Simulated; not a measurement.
**GdCo2B2C (I4/mmm): the equilibrium volume**

Aim: the volume at which the pressure of GdCo2B2C (I4/mmm) vanishes.

Computed with an electronic-structure code (DFT PBEsol, scalar-relativistic, plane waves, PAW, unless a step's input says otherwise).

5 further runs of the same task are left out: 3 that didn't finish, 2 set aside as unsound or not needed. Runs told in other sessions of the task aren't counted.

### 1 The starting structure

The structure is tetragonal, space group I4/mmm (No. 139). Conventional cell: a = 3.578 Å, b = 3.578 Å, c = 10.284 Å, α = 90.00°, β = 90.00°, γ = 90.00°. B (site symmetry 4mm) has 1 C at 1.51 Å and 4 Co at 2.08 Å in its first shell of neighbours. C (site symmetry 4/mmm) is surrounded by 2 B at 1.51 Å. Around Co (site symmetry -4m2) lie 4 B at 2.08 Å. Around Gd (site symmetry 4/mmm) lie 4 C at 2.53 Å.

Coordinates:

```
B C Co Gd
1.0
    -1.78888    1.78888    5.14193
     1.78888   -1.78888    5.14193
     1.78888    1.78888   -5.14193
B C Co Gd
2 1 2 1
Direct
  0.64693 0.64693 0.00000
  0.35307 0.35307 0.00000
  0.50000 0.50000 0.00000
  0.25000 0.75000 0.50000
  0.75000 0.25000 0.50000
  0.00000 0.00000 0.00000
```

The moments start at Co 1.50; Gd 7.00 μB.

### 2 At the starting volume (PBEsol, 8×8×8 mesh)

File input.yaml:

```yaml
crystal:
  lattice:
    - [-1.78887688, 1.78887688, 5.14193056]
    - [1.78887688, -1.78887688, 5.14193056]
    - [1.78887688, 1.78887688, -5.14193056]
  atoms:
    - { symbol: B, position: [0.646926, 0.646926, 0.0] }
    - { symbol: B, position: [0.353074, 0.353074, 0.0] }
    - { symbol: C, position: [0.5, 0.5, 0.0] }
    - { symbol: Co, position: [0.25, 0.75, 0.5], spin: 1.5 }
    - { symbol: Co, position: [0.75, 0.25, 0.5], spin: 1.5 }
    - { symbol: Gd, position: [0.0, 0.0, 0.0], spin: 7.0 }
basis:
  ecutwfc: 420
kpoints:
  mp_grid: { grid: [8, 8, 8] }
hamiltonian:
  xc: pbesol
scf:
  occupations: { method: gaussian, width: 0.1 }
  lower_state_search: "off"
output:
  forces: true
  stress: true
  eigenvalues: true
  populations: true
  hubbard: { sites: [{ species: Gd, l: f }] }
magnetization:
  spin_polarized: true
```

Command:

```bash
dft run input.yaml --threads 8 --pin off --max-ram 14336MiB --backend cpu --events-out ev --progress --plain --runs-dir out
```

Log:

```text
Warning: RAYON_NUM_THREADS=8 ignored (pool sized by the plan → 8); use --threads N
basis.fft_grid_basis auto: the FFT boxes are laid along the combinations [[1, 0, 1], [0, 1, 1], [0, 0, 1]] of the cell's own vectors, 3.578, 3.578 and 5.731 Å long. The dense box has 24×24×40 points. Along the cell's own vectors, as sized, it would have 40×40×40, 2.78 times as many. Of the 16 symmetry operations that the crystal satisfies within crystal.symmetry.tolerance (time reversal apart; of a slab, those that keep its plane) the dense box along the cell's own vectors carries 16, and the one as laid loses 12 of those. basis.fft_grid_basis: typed keeps the cell's own vectors: state it where this run's energies or levels are differenced outside the engine with another run's, or held beside a run that keeps those vectors.
Gd: projections on atomic orbitals take those of the free atom [Kr 4d10] 4f7 5s2 5p6 5d1 6s2, of charge +0.00 (hamiltonian.pseudopotentials.projection_atoms); the dataset's partial waves leave at most 2.5e-4 of an orbital's norm unspanned inside its sphere
Engine: dft, aarch64-unknown-linux-gnu
Pseudopotentials: kind: paw
Pseudopotential: B, paw, valence charge 3, recommended cutoff 420 eV (normal), B.paw
Pseudopotential: C, paw, valence charge 4, recommended cutoff 420 eV (normal), C.paw
Pseudopotential: Co, paw, valence charge 17, recommended cutoff 420 eV (normal), Co.paw
Pseudopotential: Gd, paw, valence charge 18, recommended cutoff 420 eV (normal), Gd.paw
Functional definition: PBEsol
  exchange = pbesol_x
  correlation = pbesol_c
Crystal: 6 atoms, lattice volume = 65.818 Å³
Basis set: ecut = 420 eV, 1281 PW (Γ), FFT grids on a1+a3, a2+a3, a3, exchange–correlation on 48×48×80 points (8 copies of the dense FFT grid, shifted against one another)
Bands: 44, of which v1, the nominal top of the filled ones, is band 31 counted from 1 (30 counted from 0)
Symmetry: 16 space group operations
Space group: I4/mmm (ITA 139), of the structure as read, at distance tolerance 4.0e-5 Å
Magnetic group: BNS 139.531 (UNI 1191), of the structure as read, at distance tolerance 4.0e-5 Å
k-points: 59 of 512
Non-local potential: B, projectors of the file, l = 0: 2, l = 1: 2, l = 2: 1
Non-local potential: C, projectors of the file, l = 0: 2, l = 1: 2, l = 2: 1
Non-local potential: Co, projectors of the file, l = 0: 3, l = 1: 2, l = 2: 3, l = 3: 1
Non-local potential: Gd, projectors of the file, l = 0: 3, l = 1: 2, l = 2: 2, l = 3: 3
PAW form: soft (Blöchl's): semilocal exchange-correlation on the pseudo side does not see the compensation charge
PAW frozen core: B, regenerated for the run's functional, and the local potential with it (the file was generated under x = pbe(κ = 0.804, μ = 0.2195149727645171), c = pbe(β = 0.06672455060314922))
PAW frozen core: C, regenerated for the run's functional, and the local potential with it (the file was generated under x = pbe(κ = 0.804, μ = 0.2195149727645171), c = pbe(β = 0.06672455060314922))
PAW frozen core: Co, regenerated for the run's functional, and the local potential with it (the file was generated under x = pbe(κ = 0.804, μ = 0.2195149727645171), c = pbe(β = 0.06672455060314922))
PAW frozen core: Gd, regenerated for the run's functional, and the local potential with it (the file was generated under x = pbe(κ = 0.804, μ = 0.2195149727645171), c = pbe(β = 0.06672455060314922))
PAW one-centre angular grid: B, 110 points (default); XC on 64 Gauss nodes
PAW one-centre angular grid: C, 110 points (default); XC on 64 Gauss nodes
PAW one-centre angular grid: Co, 590 points (default); XC on 64 Gauss nodes
PAW one-centre angular grid: Gd, 590 points (default); XC on 64 Gauss nodes
Initial density: superposition of atomic densities (chi_scale 0.1, normalization cell, long waves kept (reshape's long-wave potential 0.02 eV rms))
Starting moments: Σ|m| = 10 μB on 3 of 6 sites
Initial wavefunctions: pseudopotential atomic-orbital guess
Functional: x = pbesol(κ = 0.804, μ = 0.12345679012345678), c = pbesol(β = 0.046)
SCF iter   1: F=—  HF=-19969.286309 eV  |F-HF|=—  |Δ(HF+E_count)|=         —  Δρ=2.39e-1 (↑2.39e-1 ↓2.02e-1)  dr2=1.09e2  dr2_m=5.98e0  M=8.139 μB ∫|m|=8.411 μB  β_m=0.30  ethr=3.10e-3  ⟨swp⟩=5.7  Hψ=19125  notcnv=0  defer=26
preconditioner: auto → Kerker (q_TF=auto, 2.701 Å⁻¹)  [metal: Δε(μ)=0.001 eV  Ē_g=9.211 eV  σ=0.100 eV  W_gap=0.01  n_scr=24 (ndim 8)  ℏωp=30.4 eV  f_vac=0.000  D(μ)=14.20/eV (n_scr^D=278)]
spin=Collinear: Kerker preconditioning applied to the charge; magnetization (m = ρ↑ − ρ↓) channel mixes plain (no charge-response kernel on spin).
SCF iter   2: F=—  HF=-19989.740165 eV  |F-HF|=—  |Δ(HF+E_count)|=    2.05e1  Δρ=5.75e-1 (↑5.75e-1 ↓4.02e-1)  dr2=5.83e2  dr2_m=2.74e1  M=1.451 μB ∫|m|=1.546 μB  β_m=0.30  ethr=3.10e-3  ⟨swp⟩=4.1  Hψ=14610  notcnv=0  defer=354
SCF iter   3: F=—  HF=-19967.781545 eV  |F-HF|=—  |Δ(HF+E_count)|=    2.20e1  Δρ=2.17e-1 (↑2.17e-1 ↓1.73e-1)  dr2=1.07e2  dr2_m=3.03e0  M=6.943 μB ∫|m|=7.094 μB  β_m=0.30  ethr=3.10e-3  ⟨swp⟩=4.3  Hψ=14502  notcnv=0  defer=487
SCF iter   4: F=—  HF=-19966.939019 eV  |F-HF|=—  |Δ(HF+E_count)|=   8.43e-1  Δρ=2.46e-1 (↑1.74e-1 ↓2.46e-1)  dr2=7.15e0  dr2_m=2.57e1  M=7.646 μB ∫|m|=8.026 μB  β_m=0.30  ethr=3.10e-3  ⟨swp⟩=3.9  Hψ=10922  notcnv=0  defer=525
SCF iter   5: F=—  HF=-19967.963707 eV  |F-HF|=—  |Δ(HF+E_count)|=    1.02e0  Δρ=1.58e-1 (↑1.58e-1 ↓1.49e-1)  dr2=6.18e0  dr2_m=1.23e1  M=8.076 μB ∫|m|=8.441 μB  β_m=0.30  ethr=3.10e-3  ⟨swp⟩=3.4  Hψ=10482  notcnv=0  defer=505
SCF iter   6: F=—  HF=-19968.206108 eV  |F-HF|=—  |Δ(HF+E_count)|=   2.42e-1  Δρ=1.40e-1 (↑9.98e-2 ↓1.40e-1)  dr2=2.94e0  dr2_m=8.30e0  M=7.690 μB ∫|m|=8.058 μB  β_m=0.30  ethr=3.10e-3  ⟨swp⟩=2.5  Hψ=8468  notcnv=0  defer=510
SCF iter   7: F=—  HF=-19968.476186 eV  |F-HF|=—  |Δ(HF+E_count)|=   2.70e-1  Δρ=1.01e-1 (↑6.85e-2 ↓1.01e-1)  dr2=1.20e0  dr2_m=4.28e0  M=7.661 μB ∫|m|=8.010 μB  β_m=0.30  ethr=3.10e-3  ⟨swp⟩=2.1  Hψ=6652  notcnv=0  defer=501
SCF iter   8: F=—  HF=-19968.632615 eV  |F-HF|=—  |Δ(HF+E_count)|=   1.56e-1  Δρ=7.37e-2 (↑4.80e-2 ↓7.37e-2)  dr2=6.04e-1  dr2_m=2.23e0  M=7.626 μB ∫|m|=7.960 μB  β_m=0.30  ethr=1.94e-3  ⟨swp⟩=1.6  Hψ=5575  notcnv=0  defer=501
Mixer restart at iter 8: flushing history
spin-set hold released at iteration 8 (site moments contracting): the magnetisation degrees of freedom join the quasi-Newton model from the next iteration; the mixer history was flushed
SCF iter   9: F=—  HF=-19968.654566 eV  |F-HF|=—  |Δ(HF+E_count)|=   2.20e-2  Δρ=4.45e-2 (↑4.45e-2 ↓4.45e-2)  dr2=1.71e-1  dr2_m=1.14e0  M=7.640 μB ∫|m|=7.960 μB  β_m=0.63  ethr=9.75e-4  ⟨swp⟩=2.7  Hψ=7884  notcnv=0  defer=509
SCF iter  10: F=—  HF=-19969.601157 eV  |F-HF|=—  |Δ(HF+E_count)|=   9.47e-1  Δρ=9.32e-2 (↑4.29e-2 ↓9.32e-2)  dr2=9.64e0  dr2_m=4.08e-1  M=7.215 μB ∫|m|=7.499 μB  β_m=0.37  ethr=2.76e-4  ⟨swp⟩=3.4  Hψ=11842  notcnv=0  defer=511  recentre
SCF iter  11: F=—  HF=-19968.770411 eV  |F-HF|=—  |Δ(HF+E_count)|=   8.31e-1  Δρ=1.51e-2 (↑1.51e-2 ↓1.33e-2)  dr2=9.11e-2  dr2_m=9.65e-2  M=7.467 μB ∫|m|=7.745 μB  β_m=0.39  ethr=2.76e-4  ⟨swp⟩=3.0  Hψ=11670  notcnv=0  defer=534
SCF iter  12: F=—  HF=-19968.760463 eV  |F-HF|=—  |Δ(HF+E_count)|=   9.95e-3  Δρ=1.11e-2 (↑5.86e-3 ↓1.11e-2)  dr2=4.01e-2  dr2_m=4.16e-2  M=7.363 μB ∫|m|=7.623 μB  β_m=0.70  ethr=1.47e-4  ⟨swp⟩=2.1  Hψ=8621  notcnv=0  defer=540
SCF iter  13: F=—  HF=-19968.772515 eV  |F-HF|=—  |Δ(HF+E_count)|=   1.21e-2  Δρ=5.66e-3 (↑1.50e-3 ↓5.66e-3)  dr2=2.61e-2  dr2_m=5.19e-3  M=7.143 μB ∫|m|=7.333 μB  β_m=0.70  ethr=6.48e-5  ⟨swp⟩=2.1  Hψ=8382  notcnv=0  defer=540
SCF iter  14: F=—  HF=-19968.771070 eV  |F-HF|=—  |Δ(HF+E_count)|=   1.45e-3  Δρ=4.40e-3 (↑4.40e-3 ↓3.38e-3)  dr2=4.10e-2  dr2_m=4.88e-4  M=7.130 μB ∫|m|=7.316 μB  β_m=0.79  ethr=4.21e-5  ⟨swp⟩=2.1  Hψ=7520  notcnv=0  defer=538
SCF iter  15: F=—  HF=-19968.768806 eV  |F-HF|=—  |Δ(HF+E_count)|=   2.26e-3  Δρ=1.01e-3 (↑9.94e-4 ↓1.01e-3)  dr2=1.59e-3  dr2_m=2.75e-4  M=7.049 μB ∫|m|=7.225 μB  β_m=0.77  ethr=4.21e-5  ⟨swp⟩=1.4  Hψ=5255  notcnv=0  defer=538
SCF iter  16: F=—  HF=-19968.769067 eV  |F-HF|=—  |Δ(HF+E_count)|=   2.61e-4  Δρ=1.29e-3 (↑6.32e-4 ↓1.29e-3)  dr2=1.50e-3  dr2_m=1.22e-4  M=7.027 μB ∫|m|=7.202 μB  β_m=0.88  ethr=2.56e-6  ⟨swp⟩=2.4  Hψ=8285  notcnv=0  defer=538
SCF iter  17: F=—  HF=-19968.769070 eV  |F-HF|=—  |Δ(HF+E_count)|=   3.36e-6  Δρ=5.79e-4 (↑5.79e-4 ↓2.63e-4)  dr2=1.78e-4  dr2_m=8.74e-5  M=7.020 μB ∫|m|=7.194 μB  β_m=0.92  ethr=2.43e-6  ⟨swp⟩=2.0  Hψ=5520  notcnv=0  defer=538
SCF iter  18: F=—  HF=-19968.769168 eV  |F-HF|=—  |Δ(HF+E_count)|=   9.73e-5  Δρ=7.17e-4 (↑7.17e-4 ↓2.37e-4)  dr2=5.00e-4  dr2_m=6.22e-5  M=6.996 μB ∫|m|=7.171 μB  β_m=0.81  ethr=2.87e-7  ⟨swp⟩=2.0  Hψ=6953  notcnv=0  defer=538
SCF iter  19: F=—  HF=-19968.769224 eV  |F-HF|=—  |Δ(HF+E_count)|=   5.67e-5  Δρ=3.27e-4 (↑3.27e-4 ↓2.77e-4)  dr2=3.16e-5  dr2_m=4.89e-5  M=6.966 μB ∫|m|=7.144 μB  β_m=0.83  ethr=2.87e-7  ⟨swp⟩=2.0  Hψ=6480  notcnv=0  defer=538
SCF iter  20: F=—  HF=-19968.769346 eV  |F-HF|=—  |Δ(HF+E_count)|=   1.22e-4  Δρ=3.35e-4 (↑2.68e-4 ↓3.35e-4)  dr2=3.40e-6  dr2_m=5.29e-5  M=6.923 μB ∫|m|=7.121 μB  β_m=0.75  ethr=5.09e-8  ⟨swp⟩=2.8  Hψ=8682  notcnv=0  defer=538
SCF iter  21: F=—  HF=-19968.769500 eV  |F-HF|=—  |Δ(HF+E_count)|=   1.54e-4  Δρ=4.16e-4 (↑2.79e-4 ↓4.16e-4)  dr2=1.25e-5  dr2_m=7.04e-5  M=6.874 μB ∫|m|=7.155 μB  β_m=0.98  ethr=5.49e-9  ⟨swp⟩=3.5  Hψ=10552  notcnv=0  defer=538
SCF iter  22: F=—  HF=-19968.769582 eV  |F-HF|=—  |Δ(HF+E_count)|=   8.16e-5  Δρ=3.91e-4 (↑3.30e-4 ↓3.91e-4)  dr2=6.72e-6  dr2_m=7.72e-5  M=6.851 μB ∫|m|=7.184 μB  β_m=0.35  ethr=5.49e-9  ⟨swp⟩=3.0  Hψ=9500  notcnv=0  defer=538
SCF iter  23: F=—  HF=-19968.769646 eV  |F-HF|=—  |Δ(HF+E_count)|=   6.46e-5  Δρ=4.49e-4 (↑3.11e-4 ↓4.49e-4)  dr2=1.51e-5  dr2_m=7.68e-5  M=6.830 μB ∫|m|=7.211 μB  β_m=0.90  ethr=5.49e-9  ⟨swp⟩=3.0  Hψ=9232  notcnv=0  defer=538
SCF iter  24: F=—  HF=-19968.769825 eV  |F-HF|=—  |Δ(HF+E_count)|=   1.79e-4  Δρ=4.48e-4 (↑3.61e-4 ↓4.48e-4)  dr2=3.87e-5  dr2_m=6.64e-5  M=6.782 μB ∫|m|=7.272 μB  β_m=0.83  ethr=5.49e-9  ⟨swp⟩=3.5  Hψ=10532  notcnv=0  defer=538
SCF iter  25: F=—  HF=-19968.769922 eV  |F-HF|=—  |Δ(HF+E_count)|=   9.63e-5  Δρ=1.82e-4 (↑1.82e-4 ↓1.81e-4)  dr2=1.42e-5  dr2_m=1.20e-5  M=6.739 μB ∫|m|=7.331 μB  β_m=0.81  ethr=5.49e-9  ⟨swp⟩=3.5  Hψ=10819  notcnv=0  defer=538
SCF iter  26: F=—  HF=-19968.769889 eV  |F-HF|=—  |Δ(HF+E_count)|=   3.23e-5  Δρ=2.84e-4 (↑2.43e-4 ↓2.84e-4)  dr2=3.93e-6  dr2_m=4.08e-5  M=6.694 μB ∫|m|=7.394 μB  β_m=0.27  ethr=5.49e-9  ⟨swp⟩=3.6  Hψ=10904  notcnv=0  defer=538
SCF iter  27: F=—  HF=-19968.769927 eV  |F-HF|=—  |Δ(HF+E_count)|=   3.82e-5  Δρ=8.59e-5 (↑7.86e-5 ↓8.59e-5)  dr2=1.51e-6  dr2_m=3.30e-6  M=6.713 μB ∫|m|=7.367 μB  β_m=0.61  ethr=5.49e-9  ⟨swp⟩=2.9  Hψ=9490  notcnv=0  defer=538
SCF iter  28: F=—  HF=-19968.769830 eV  |F-HF|=—  |Δ(HF+E_count)|=   9.72e-5  Δρ=3.02e-4 (↑3.02e-4 ↓2.63e-4)  dr2=1.29e-6  dr2_m=4.71e-5  M=6.780 μB ∫|m|=7.277 μB  β_m=0.61  ethr=2.44e-9  ⟨swp⟩=4.2  Hψ=12927  notcnv=0  defer=538
SCF iter  29: F=—  HF=-19968.769906 eV  |F-HF|=—  |Δ(HF+E_count)|=   7.60e-5  Δρ=1.73e-4 (↑1.57e-4 ↓1.73e-4)  dr2=1.24e-6  dr2_m=1.61e-5  M=6.749 μB ∫|m|=7.318 μB  β_m=0.81  ethr=2.09e-9  ⟨swp⟩=3.6  Hψ=10661  notcnv=0  defer=539
iter 30 met the thresholds in force, and the SCF goes on: an eigenvalue changes by 1.36 meV, over its tolerance of 0.50 meV (output.eigenvalues, Limitations)
SCF iter  30: F=-19968.769932 eV  HF=-19968.769932 eV  |F-HF|=5.21e-8  |Δ(HF+E_count)|=   2.54e-5  Δρ=6.15e-6 (↑6.15e-6 ↓5.56e-6)  dr2=4.96e-8  dr2_m=1.08e-8  M=6.723 μB ∫|m|=7.353 μB  β_m=0.86  ethr=1.61e-10  ⟨swp⟩=11.0  Hψ=33331  notcnv=0
SCF iter  31: F=-19968.769931 eV  HF=-19968.769932 eV  |F-HF|=3.79e-7  |Δ(HF+E_count)|=   1.79e-8  Δρ=2.12e-5 (↑8.61e-6 ↓2.12e-5)  dr2=4.13e-7  dr2_m=3.83e-8  M=6.724 μB ∫|m|=7.352 μB  β_m=0.73  ethr=8.00e-11  ⟨swp⟩=2.4  Hψ=8085  notcnv=0  recentre
SCF iter  32: F=-19968.769932 eV  HF=-19968.769932 eV  |F-HF|=2.09e-8  |Δ(HF+E_count)|=   1.85e-8  Δρ=5.62e-6 (↑1.41e-6 ↓5.62e-6)  dr2=2.34e-8  dr2_m=3.67e-9  M=6.723 μB ∫|m|=7.354 μB  ethr=8.00e-11  ⟨swp⟩=2.3  Hψ=17832  notcnv=0
SCF 1 converged in 32 iterations: F = -19968.769932 eV  dr2 = 2.34e-8
SCF converged after 32 iterations
an eigenvalue changed by more than its tolerance at an iteration that met the thresholds in force, so the SCF went on 1 time: the last check found none over its tolerance
Magnetization: 6.7230 μB (34.3615 up, 27.6385 down)
Absolute magnetization: 7.3538 μB (∫|ρ↑−ρ↓|, with the PAW one-centre terms)
Spin contamination: 0.2977 ħ² per cell (⟨S²⟩ above its minimum at these occupations)
Per-site moments (μB) at R_I (Å): [(0.003643819646171862, 0.6232737138033122), (0.0036438196461717498, 0.623273713803312), (-0.03934533837229282, 0.623273713803312), (-0.11785581918739016, 0.8577300216984857), (-0.11785581918739062, 0.8577300216984857), (6.827934962842127, 1.0435647523585632)]
Free energy (F): -19968.769932 eV
Harris-Foulkes:  -19968.769932 eV  (|F-HF|=2.09e-8)
Internal energy: -19968.750542 eV  (E = F + TS)
E sigma→0 (E₀):  -19968.760237 eV
Entropy (-TS):   -0.019390 eV (-3.232 meV/atom)
Fermi energy:    15.023606 eV
--- Per-component energies (eV) ---
  E_band       = -472.454417
  E_kinetic    = 1505.514806
  E_local      = -8983.307201  (includes V_loc(G=0)·N_el)
  E_nonlocal   = 1251.216080
  E_hartree    = 3824.379112
  E_xc         = -662.106792
  E_vxc        = -801.337580  (∫ρ·V_xc dr)
  E_paw        = -9558.197064  (= ΣΔE_a)
  E_vpaw       = -1093.313558  (= ΣTr[D̂ρ^β])
  E_aug_tail   = 0.000083  (compensation charges beyond the density's cutoff)
  E_ewald      = -7347.338098
  E_core_change = 1.088532  (= ΣΔE_core)
  E_smearing   = -0.019390  (= −TS)
  E_closure    = 0.000000  (closes the sum)
  Σ components = -19968.769932   (vs F -19968.769932, Δ=0.00e0)
--- Forces (eV/Å), atoms counted from 1 ---
  atom   1  B     -0.00000000     0.00000000     0.17649159
  atom   2  B      0.00000000     0.00000000    -0.17649159
  atom   3  C      0.00000000     0.00000000    -0.00000000
  atom   4  Co     0.00000000     0.00000000     0.00000000
  atom   5  Co    -0.00000000     0.00000000    -0.00000000
  atom   6  Gd    -0.00000000    -0.00000000    -0.00000000
  max |Σ_I F_I| component: 2.78e-17 eV/Å
--- Stress (GPa, compression-positive) ---
       -8.572700      -0.000000       0.000000
       -0.000000      -8.572700      -0.000000
        0.000000      -0.000000      -6.331945
  P = ⅓ Tr σ = -7.8258 GPa (-78.258 kbar)
--- Band table (eV; the first three rows and the last of 118) ---
  k-point 0 ↑: bands = ["-79.0088", "-78.9777", "-42.5666", "-42.5666", "-42.4291", "-42.4291", "-42.3026", "-42.2711", "-29.0348", "-6.5484", "-6.3926", "-6.3926", "2.0674", "7.0296", "7.0300", "10.6102", "10.9822", "10.9822", "11.3723", "11.4234", "11.4234", "11.4709", "11.5011", "12.0705", "12.0705", "12.4902", "13.5706", "13.5706", "13.5915", "14.6266", "14.7155", "15.0863", "15.0863", "15.1911", "15.1911", "15.2563", "15.9197", "16.6354", "19.3235", "19.4013", "20.8230", "21.5178", "21.5178", "22.5449"]
  k-point 1 ↑: bands = ["-79.0065", "-78.9799", "-42.5692", "-42.5446", "-42.4520", "-42.4271", "-42.3003", "-42.2734", "-29.0268", "-6.5287", "-6.4922", "-6.4566", "2.4065", "6.9772", "7.3280", "10.6462", "10.7648", "11.0395", "11.3621", "11.4271", "11.4350", "11.4401", "11.4943", "11.7586", "11.9541", "12.6726", "12.8980", "13.6637", "13.6660", "14.1940", "14.2556", "14.5205", "14.9121", "14.9283", "15.0769", "16.1625", "16.4853", "16.7247", "19.5365", "20.2966", "20.4333", "21.4733", "21.9737", "22.1596"]
  k-point 2 ↑: bands = ["-79.0010", "-78.9854", "-42.5756", "-42.5071", "-42.4913", "-42.4223", "-42.2946", "-42.2789", "-29.0078", "-6.6757", "-6.6081", "-6.4834", "2.9234", "6.9521", "8.0285", "10.2451", "11.1772", "11.2077", "11.2264", "11.4249", "11.4257", "11.4779", "11.4987", "11.5337", "11.7459", "11.7743", "12.8894", "13.1161", "13.4415", "14.1283", "14.3233", "14.3711", "14.4692", "14.6965", "14.7873", "16.1845", "16.3304", "18.7192", "19.8535", "20.2146", "20.2608", "20.9992", "21.0045", "21.3661"]
  k-point 58 ↓: bands = ["-79.1492", "-79.1183", "-42.7075", "-42.7075", "-42.5709", "-42.5709", "-42.4318", "-42.4006", "-26.0263", "-4.4568", "-4.1930", "-4.1930", "2.3139", "5.6641", "9.5749", "9.9022", "11.9316", "11.9316", "12.3062", "12.3062", "12.4201", "13.6477", "13.7467", "14.3769", "14.8409", "14.8409", "15.0857", "15.8150", "16.2200", "16.2200", "16.3917", "16.5558", "16.6361", "16.6693", "16.9040", "16.9040", "18.5386", "18.5386", "18.8979", "18.8979", "20.1849", "20.2449", "21.1116", "22.1691"]
--- Löwdin populations: 6 sites ---
  site symbol       q [e]    m [muB]
     0      B      3.5711     0.0209
     1      B      3.5711     0.0209
     2      C      4.3592    -0.0841
     3     Co     16.3990    -0.1289
     4     Co     16.3990    -0.1289
     5     Gd     17.4255     7.0211
  spilling = 0.004437 (of n_electrons = 62.000000)
--- Occupation matrices: 1 shell (Löwdin-built; ε = 2.00e-2, provisional) ---
  Gd5 f_4F: site group D4h (4/mmm)
  Gd5 f_4F up     Tr n = 6.9823  λ = 0.995 0.995 0.998 0.998 0.998 0.999 0.999  [7× z3 0.14 Eu(0.57)]
  Gd5 f_4F dn     Tr n = 0.1510  λ = 0.009 0.013 0.013 0.015 0.015 0.042 0.042  [5× z3 0.20 Eu(0.40) | 2× xz2 0.29 Eu(1.00)]
  Tr n, λ and their labels are of the run-group-symmetrised matrices; stabiliser: 16 of 32 elements of G0×{1,Θ} (closed), max defect 4.1e-15 at τ = 4.2e-3
```

Run time: 8.8 s. Hardware: 8 threads of Arm Neoverse V2, shared host; peak memory 0.67 GiB.

Read off: volume 10.970 Å³/atom, pressure -7.83 GPa, metallic, spin moments in the atoms' spheres Co -0.12; Gd 6.83 μB.

[end of part 1 of 2]
